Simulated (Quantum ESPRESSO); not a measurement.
## BIr under changes of volume

One of the cells (10.832 Å³/atom); the others are scaled copies at fixed shape and fractional positions:

```
Ir B
1.0
     3.04211    0.00000    0.00000
    -1.52105    2.63454    0.00000
     0.00000    0.00000    2.70297
Ir B
1 1
Direct
  0.66667 0.33333 0.00000
  0.00000 0.00000 0.50000
```

The cell comes from a database or a generator and needn't be the stable form of this composition.

```yaml
Program: Quantum ESPRESSO 7.5
Functional: PBEsol
Potentials_or_basis: GBRV 1.5 PBEsol
Cutoff: 612 eV
Density_cutoff: 4898 eV
k_mesh: 10 × 10 × 10
Occupations: fermi-dirac, width 0.05 eV
Spin: no spin polarisation
```

| volume (Å³/atom) | energy over the lowest point (meV/atom) | pressure (GPa) |
| --- | --- | --- |
| 10.182 | ? | ? |
| 10.398 | 6.58 | 8.6 |
| 10.615 | 0.00 | 1.2 |
| 10.832 | 2.82 | -5.4 |
| 11.048 | 14.05 | -11.2 |
| 11.265 | 32.80 | -16.5 |
| 11.481 | 58.27 | -21.2 |

What does the run at 10.182 Å³/atom give?

Energy over the lowest point 23.67 meV/atom; pressure 16.8 GPa.

Worked out: A Birch-Murnaghan fit of order 3 (a polynomial in V^(-2/3)) to the other rows has its minimum at 10.65 Å³/atom with B0 = V·E''(V) = 334 GPa and B' = 4.4 at fixed shape and positions, which overstates the stiffness. It gives 23.55 meV/atom at 10.182 Å³/atom, against the run's 23.67, and -dE/dV = 16.7 GPa, against 16.8.

Energies are extrapolated to zero smearing.

Timing: 7 timed runs behind this (PBEsol single point; inputs of 2 atoms) took 4.4 to 5.4 s of wall time each (median 4.8 s), on 2 MPI ranks of AMD EPYC 9R45 (Zen 5). Launch command: `OMP_NUM_THREADS=1 mpirun -n 2 pw.x -nk 2 -in pw.in > pw.out`. The hosts were shared, so the times are rough.
